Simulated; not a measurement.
# TiCo: biaxial against axial strain

The task, for TiCo: map the energy over biaxial and axial strain.

Computed with an electronic-structure code (DFT PBEsol, scalar-relativistic, plane waves, PAW, unless a step's input says otherwise).

1 further run of the same task is left out (it didn't finish).

## Step 1: Starting point

The structure is cubic, space group Pm-3m (No. 221). Conventional cell: a = 2.939 Å, b = 2.939 Å, c = 2.939 Å, α = 90.00°, β = 90.00°, γ = 90.00°. Around Ti (site symmetry m-3m) lie 8 Co at 2.54 Å. Around Co (site symmetry m-3m) lie 8 Ti at 2.54 Å.

As a file:

```cif
data_structure
_symmetry_space_group_name_H-M 'P 1'
_symmetry_Int_Tables_number 1
_cell_length_a 2.9385
_cell_length_b 2.9385
_cell_length_c 2.9385
_cell_angle_alpha 90.000
_cell_angle_beta 90.000
_cell_angle_gamma 90.000
_cell_volume 25.37
loop_
_atom_site_label
_atom_site_type_symbol
_atom_site_fract_x
_atom_site_fract_y
_atom_site_fract_z
_atom_site_occupancy
Ti1 Ti 0.00000 0.00000 0.00000 1
Co1 Co 0.50000 0.50000 0.50000 1
```

It goes back to an entry of the Materials Project, which need not be the stable form.

It is the result of an earlier relaxation at this level (volume 12.69 Å³/atom; gap on the mesh: none (metal), site moments up to 0.7 μB).

## Step 2: The reference cell

The reference gives a free energy of -7567.7240 eV, pressure 0.27 GPa, largest force 0.000 eV/Å and gap on the mesh none (metal). It was computed beforehand with the settings of the runs below.

## Step 3: The scan: biaxial against axial strain

The cell is strained by p along both x and y and by q along z, with fractional coordinates fixed.

## Step 4: At p = -0.050, q = -0.050

input.yaml reads:

```yaml
crystal:
  lattice:
    - [2.7915785754, 0.0, 0.0]
    - [0.0, 2.7915785754, 0.0]
    - [0.0, 0.0, 2.7915785754]
  atoms:
    - { symbol: Ti, position: [0.0, 0.0, 0.0] }
    - { symbol: Co, position: [0.5, 0.5, 0.5], spin: 0.75 }
basis:
  ecutwfc: 420
kpoints:
  mp_grid: { grid: [20, 20, 20] }
hamiltonian:
  xc: pbesol
scf:
  occupations: { method: gaussian, width: 0.15 }
output:
  forces: true
  stress: true
  eigenvalues: true
  populations: true
magnetization:
  spin_polarized: true
```

On the command line:

```
$ dft run input.yaml --threads 2 --pin off --max-ram 5120MiB --backend cpu --events-out ev --progress --plain --runs-dir out
```

Output, cut to the lines that bear on the results:

```text
Warning: RAYON_NUM_THREADS=2 ignored (pool sized by the plan → 2); use --threads N
[...]
Pseudopotentials: kind: paw
Pseudopotential: Ti, paw, valence charge 12, recommended cutoff 420 eV (normal), Ti.paw
Pseudopotential: Co, paw, valence charge 17, recommended cutoff 420 eV (normal), Co.paw
Functional definition: PBEsol
[...]
Crystal: 2 atoms, lattice volume = 21.755 Å³
Basis set: ecut = 420 eV, 437 PW (Γ), exchange–correlation on 40×40×40 points (8 copies of the dense FFT grid, shifted against one another)
Bands: 19, of which v1, the nominal top of the filled ones, is band 15 counted from 1 (14 counted from 0)
Symmetry: 48 space group operations
Space group: Pm-3m (ITA 221), of the structure as read, at distance tolerance 2.8e-5 Å
Magnetic group: BNS 221.92 (UNI 1594), of the structure as read, at distance tolerance 2.8e-5 Å
k-points: 286 of 8000
[...]
Starting moments: Σ|m| = 0.75 μB on 1 of 2 sites
[...]
SCF iter   1: F=—  HF=-7567.385181 eV  |F-HF|=—  |Δ(HF+E_count)|=         —  Δρ=9.96e-2 (↑6.35e-2 ↓9.96e-2)  dr2=3.37e0  dr2_m=8.83e-2  M=0.795 μB ∫|m|=0.866 μB  β_m=0.30  ethr=3.10e-3  ⟨swp⟩=4.2  Hψ=40620  notcnv=0
[...]
Starting moments: Σ|m| = 5 μB on 2 of 2 sites
[...]
spin-set hold released at iteration 8 (site moments contracting): the magnetisation degrees of freedom join the quasi-Newton model from the next iteration; the mixer history was flushed
[...]
SCF iter  23: F=-7567.337901 eV  HF=-7567.337901 eV  |F-HF|=1.09e-10  |Δ(HF+E_count)|=  3.00e-11  Δρ=4.61e-7 (↑4.61e-7 ↓4.58e-7)  dr2=1.21e-10  dr2_m=7.71e-13  M=-0.000 μB ∫|m|=0.000 μB  ethr=3.56e-12  ⟨swp⟩=1.0  Hψ=28168  notcnv=0
[...]
WARN: the starting moments were not kept: the SCF closed with an absolute magnetisation of 1.5e-5 μB, where they sum to 0.75 μB in size (1 site). That is at most 0.1 of that sum. Measured as dr2_m measures the in/out step, that magnetisation stands 5.1e-10 eV from none, at or under the [...]
SCF converged after 16 iterations
Magnetization: 0.0000 μB (14.5000 up, 14.5000 down)
Absolute magnetization: 0.0000 μB (∫|ρ↑−ρ↓|, with the PAW one-centre terms)
Spin contamination: 0.0000 ħ² per cell (⟨S²⟩ above its minimum at these occupations)
Per-site moments (μB) at R_I (Å): [(-2.387606882692897e-7, 0.997250909719669), (1.3893258769671456e-5, 0.997250909719669)]
Free energy (F): -7567.337901 eV
[...]
E sigma→0 (E₀):  -7567.325073 eV
Entropy (-TS):   -0.025657 eV (-12.829 meV/atom)
Fermi energy:    20.878259 eV
[...]
--- Forces (eV/Å), atoms counted from 1 ---
  atom   1  Ti    -0.00000000     0.00000000     0.00000000
  atom   2  Co     0.00000000    -0.00000000     0.00000000
[...]
--- Stress (GPa, compression-positive) ---
       39.307949       0.000000       0.000000
        0.000000      39.307949       0.000000
        0.000000       0.000000      39.307949
  P = ⅓ Tr σ = 39.3079 GPa (393.079 kbar)
--- Band table (eV; the first three rows and the last of 572) ---
  k-point 0 ↑: bands = ["-74.1692", "-37.6000", "-37.6000", "-37.6000", "-35.7233", "-11.8514", "-11.8514", "-11.8514", "12.3812", "15.8355", "15.8355", "18.9622", "18.9622", "18.9622", "21.8105", "21.8105", "24.3884", "24.3884", "24.3884"]
[...]
--- Löwdin populations: 2 sites ---
  site symbol       q [e]    m [muB]
     0     Ti     11.8848    -0.0000
     1     Co     16.8256     0.0000
  spilling = 0.009987 (of n_electrons = 29.000000)
```

It took 16 s on 2 threads of Intel Xeon 6975P-C (Granite Rapids), shared host; peak memory 0.56 GiB.

By site:

```csv
atom,Löwdin electrons
Ti1,11.88
Co2,16.83
```

The Löwdin counts miss 0.29 of the 29 electrons, which the atomic orbitals do not span, so they are no charges.

## Step 5: At p = -0.050, q = 0.000

input.yaml: that of step 4 with these lines changed.

```diff
@@ -4,3 +4,3 @@
     - [0.0, 2.7915785754, 0.0]
-    - [0.0, 0.0, 2.7915785754]
+    - [0.0, 0.0, 2.9385037636]
   atoms:
```

On the command line:

```
$ dft run input.yaml --threads 2 --pin off --max-ram 5120MiB --backend cpu --events-out ev --progress --plain --runs-dir out
```

Output, cut to the lines that bear on the results:

```text
[...]
the search or the solves at the SCF's close seem to have found levels that the self-consistency loop had missed (the run counts 1). By its estimate they hold under 1e-12 electrons; where the run keeps them, the occupations were computed again with them
WARN: the starting moments were not kept: the SCF closed with an absolute magnetisation of 9.5e-5 μB, where they sum to 0.75 μB in size (1 site). That is at most 0.1 of that sum. Measured as dr2_m measures the in/out step, that magnetisation stands 1.9e-8 eV from none, at or under the [...]
SCF converged after 18 iterations
Magnetization: -0.0001 μB (14.5000 up, 14.5000 down)
Absolute magnetization: 0.0001 μB (∫|ρ↑−ρ↓|, with the PAW one-centre terms)
Spin contamination: 0.0000 ħ² per cell (⟨S²⟩ above its minimum at these occupations)
Per-site moments (μB) at R_I (Å): [(-5.6284608045568455e-6, 1.0150481436888465), (-8.524933017195078e-5, 1.0150481436888465)]
Free energy (F): -7567.553895 eV
[...]
E sigma→0 (E₀):  -7567.539769 eV
Entropy (-TS):   -0.028251 eV (-14.126 meV/atom)
Fermi energy:    19.668666 eV
[...]
--- Forces (eV/Å), atoms counted from 1 ---
  atom   1  Ti    -0.00000000    -0.00000000     0.00000000
  atom   2  Co     0.00000000    -0.00000000     0.00000000
[...]
--- Stress (GPa, compression-positive) ---
       23.748797       0.000000       0.000000
        0.000000      23.748797       0.000000
        0.000000       0.000000      21.812413
  P = ⅓ Tr σ = 23.1033 GPa (231.033 kbar)
--- Band table (eV; the first three rows and the last of 1452) ---
  k-point 0 ↑: bands = ["-75.2741", "-38.6989", "-38.6989", "-38.6987", "-36.9907", "-13.2030", "-13.1100", "-13.1100", "11.3699", "14.9289", "15.0609", "17.8147", "17.8147", "18.0829", "20.3400", "20.7613", "22.9827", "22.9827", "23.0180"]
[...]
--- Löwdin populations: 2 sites ---
  site symbol       q [e]    m [muB]
     0     Ti     11.8611    -0.0000
     1     Co     16.8325    -0.0001
  spilling = 0.010565 (of n_electrons = 29.000000)
```

Run time: 50 s. Hardware: 2 threads of Intel Xeon 6975P-C (Granite Rapids), shared host; peak memory 0.83 GiB.

## Step 6: p = -0.050, q = 0.050

input.yaml: that of step 5 with these lines changed.

```diff
@@ -4,3 +4,3 @@
     - [0.0, 2.7915785754, 0.0]
-    - [0.0, 0.0, 2.9385037636]
+    - [0.0, 0.0, 3.0854289518]
   atoms:
```

On the command line:

```
$ dft run input.yaml --threads 2 --pin off --max-ram 5120MiB --backend cpu --events-out ev --progress --plain --runs-dir out
```

Output, cut to the lines that bear on the results:

```text
[...]
WARN: the starting moments were not kept: the SCF closed with an absolute magnetisation of 1.4e-5 μB, where they sum to 0.75 μB in size (1 site). That is at most 0.1 of that sum. Measured as dr2_m measures the in/out step, that magnetisation stands 4.6e-10 eV from none, at or under the [...]
SCF converged after 18 iterations
Magnetization: -0.0000 μB (14.5000 up, 14.5000 down)
Absolute magnetization: 0.0000 μB (∫|ρ↑−ρ↓|, with the PAW one-centre terms)
Spin contamination: 0.0000 ħ² per cell (⟨S²⟩ above its minimum at these occupations)
Per-site moments (μB) at R_I (Å): [(-7.15731970781449e-7, 1.0334276334072523), (-1.3186516769846647e-5, 1.0334276334072523)]
Free energy (F): -7567.656173 eV
[...]
E sigma→0 (E₀):  -7567.641496 eV
Entropy (-TS):   -0.029355 eV (-14.678 meV/atom)
Fermi energy:    18.544099 eV
[...]
--- Forces (eV/Å), atoms counted from 1 ---
  atom   1  Ti    -0.00000000     0.00000000     0.00000000
  atom   2  Co     0.00000000    -0.00000000     0.00000000
[...]
--- Stress (GPa, compression-positive) ---
       11.614065       0.000000       0.000000
        0.000000      11.614065       0.000000
        0.000000       0.000000       7.247660
  P = ⅓ Tr σ = 10.1586 GPa (101.586 kbar)
--- Band table (eV; the first three rows and the last of 1452) ---
  k-point 0 ↑: bands = ["-76.2909", "-39.7111", "-39.7075", "-39.7075", "-38.1501", "-14.4119", "-14.2586", "-14.2586", "10.4694", "14.1044", "14.3467", "16.7975", "16.7975", "17.2563", "19.0009", "19.7178", "21.7164", "21.7164", "21.7899"]
[...]
--- Löwdin populations: 2 sites ---
  site symbol       q [e]    m [muB]
     0     Ti     11.8443    -0.0000
     1     Co     16.8342    -0.0000
  spilling = 0.011084 (of n_electrons = 29.000000)
```

It took 44 s on 2 threads of Intel Xeon 6975P-C (Granite Rapids), shared host; peak memory 0.86 GiB.

## Step 7: p = 0.000, q = -0.050

input.yaml: that of step 6 with these lines changed.

```diff
@@ -2,5 +2,5 @@
   lattice:
-    - [2.7915785754, 0.0, 0.0]
-    - [0.0, 2.7915785754, 0.0]
-    - [0.0, 0.0, 3.0854289518]
+    - [2.9385037636, 0.0, 0.0]
+    - [0.0, 2.9385037636, 0.0]
+    - [0.0, 0.0, 2.7915785754]
   atoms:
@@ -21,2 +21,6 @@
   populations: true
+  write_density: true
+  write_potential: true
+  elf: true
+  volumetric_format: npy
 magnetization:
```

On the command line:

```
$ dft run input.yaml --threads 2 --pin off --max-ram 5120MiB --backend cpu --events-out ev --progress --plain --runs-dir out
```

Output, cut to the lines that bear on the results:

```text
[...]
the search or the solves at the SCF's close seem to have found levels that the self-consistency loop had missed (the run counts 3). By its estimate they hold under 1e-12 electrons; where the run keeps them, the occupations were computed again with them
SCF converged after 22 iterations
Magnetization: -0.0003 μB (14.4999 up, 14.5001 down)
Absolute magnetization: 0.0003 μB (∫|ρ↑−ρ↓|, with the PAW one-centre terms)
Spin contamination: 0.0000 ħ² per cell (⟨S²⟩ above its minimum at these occupations)
Per-site moments (μB) at R_I (Å): [(-5.1127817032272105e-6, 1.0325386632352511), (-0.00027055347381709096, 1.0325386632352511)]
Free energy (F): -7567.675627 eV
[...]
E sigma→0 (E₀):  -7567.661665 eV
Entropy (-TS):   -0.027924 eV (-13.962 meV/atom)
Fermi energy:    18.519705 eV
[...]
--- Forces (eV/Å), atoms counted from 1 ---
  atom   1  Ti    -0.00000000     0.00000000     0.00000000
  atom   2  Co     0.00000000     0.00000000     0.00000000
[...]
--- Stress (GPa, compression-positive) ---
        9.029647       0.000000       0.000000
        0.000000       9.029647       0.000000
        0.000000       0.000000      11.356683
  P = ⅓ Tr σ = 9.8053 GPa (98.053 kbar)
--- Band table (eV; the first three rows and the last of 1452) ---
  k-point 0 ↑: bands = ["-76.3190", "-39.7462", "-39.7372", "-39.7372", "-38.2132", "-14.4155", "-14.4155", "-14.3252", "10.4257", "14.1264", "14.2423", "16.7034", "16.9791", "16.9791", "19.1558", "19.5882", "21.6262", "21.6657", "21.6657"]
[...]
--- Löwdin populations: 2 sites ---
  site symbol       q [e]    m [muB]
     0     Ti     11.8361    -0.0000
     1     Co     16.8420    -0.0003
  spilling = 0.011099 (of n_electrons = 29.000000)
```

Run time: 57 s. Hardware: 2 threads of Intel Xeon 6975P-C (Granite Rapids), shared host; peak memory 0.85 GiB.

Site by site:

```csv
atom,Löwdin electrons
Ti1,11.84
Co2,16.84
```

The Löwdin counts miss 0.32 of the 29 electrons, which the atomic orbitals do not span, so they are no charges.

Density in a lattice plane of the grid's cell (edges 2.94 and 2.79 Å, at 0.000 of the third edge), which holds Ti.

Values in e/Å³, 12 rows by 12 columns:
```
 9.30  7.98  4.53  1.42  0.35  0.23  0.21  0.23  0.35  1.42  4.53  7.98
 6.02  4.84  2.50  0.81  0.30  0.23  0.22  0.23  0.30  0.81  2.50  4.84
 2.29  1.78  0.93  0.42  0.27  0.24  0.24  0.24  0.27  0.42  0.93  1.78
 0.60  0.51  0.37  0.29  0.26  0.25  0.25  0.25  0.26  0.29  0.37  0.51
 0.27  0.26  0.25  0.25  0.26  0.26  0.25  0.26  0.26  0.25  0.25  0.26
 0.22  0.23  0.24  0.25  0.26  0.25  0.24  0.25  0.26  0.25  0.24  0.23
 0.27  0.26  0.25  0.25  0.26  0.26  0.25  0.26  0.26  0.25  0.25  0.26
 0.60  0.51  0.37  0.29  0.26  0.25  0.25  0.25  0.26  0.29  0.37  0.51
 2.29  1.78  0.93  0.42  0.27  0.24  0.24  0.24  0.27  0.42  0.93  1.78
 6.02  4.84  2.50  0.81  0.30  0.23  0.22  0.23  0.30  0.81  2.50  4.84
 9.30  7.98  4.53  1.42  0.35  0.23  0.21  0.23  0.35  1.42  4.53  7.98
10.20  9.14  5.53  1.77  0.37  0.23  0.21  0.23  0.37  1.77  5.53  9.14
```
Columns run along the first of these edges and rows up along the second, over one cell in 12 and 12 even steps from the bottom left corner. Atoms in the plane (fractional): Ti at (0.00, 0.00).

ELF in the same plane.

Values, 12 rows by 12 columns:
```
0.15 0.37 0.58 0.39 0.11 0.17 0.25 0.17 0.11 0.39 0.58 0.37
0.53 0.59 0.53 0.26 0.12 0.24 0.33 0.24 0.12 0.26 0.53 0.59
0.50 0.45 0.30 0.16 0.19 0.34 0.41 0.34 0.19 0.16 0.30 0.45
0.20 0.18 0.16 0.20 0.32 0.42 0.45 0.42 0.32 0.20 0.16 0.18
0.14 0.16 0.23 0.34 0.43 0.45 0.45 0.45 0.43 0.34 0.23 0.16
0.20 0.24 0.33 0.42 0.47 0.46 0.45 0.46 0.47 0.42 0.33 0.24
0.14 0.16 0.23 0.34 0.43 0.45 0.45 0.45 0.43 0.34 0.23 0.16
0.20 0.18 0.16 0.20 0.32 0.42 0.45 0.42 0.32 0.20 0.16 0.18
0.50 0.45 0.30 0.16 0.19 0.34 0.41 0.34 0.19 0.16 0.30 0.45
0.53 0.59 0.53 0.26 0.12 0.24 0.33 0.24 0.12 0.26 0.53 0.59
0.15 0.37 0.58 0.39 0.11 0.17 0.25 0.17 0.11 0.39 0.58 0.37
0.00 0.18 0.55 0.43 0.11 0.14 0.22 0.14 0.11 0.43 0.55 0.18
```
Columns run along the first of these edges and rows up along the second, over one cell in 12 and 12 even steps from the bottom left corner. Atoms in the plane (fractional): Ti at (0.00, 0.00).

Both are smooth fields of the valence electrons: close to the nuclei they are not physical.

Maxima of ELF outside the ion cores: 

(Continued in part 2 of 2.)
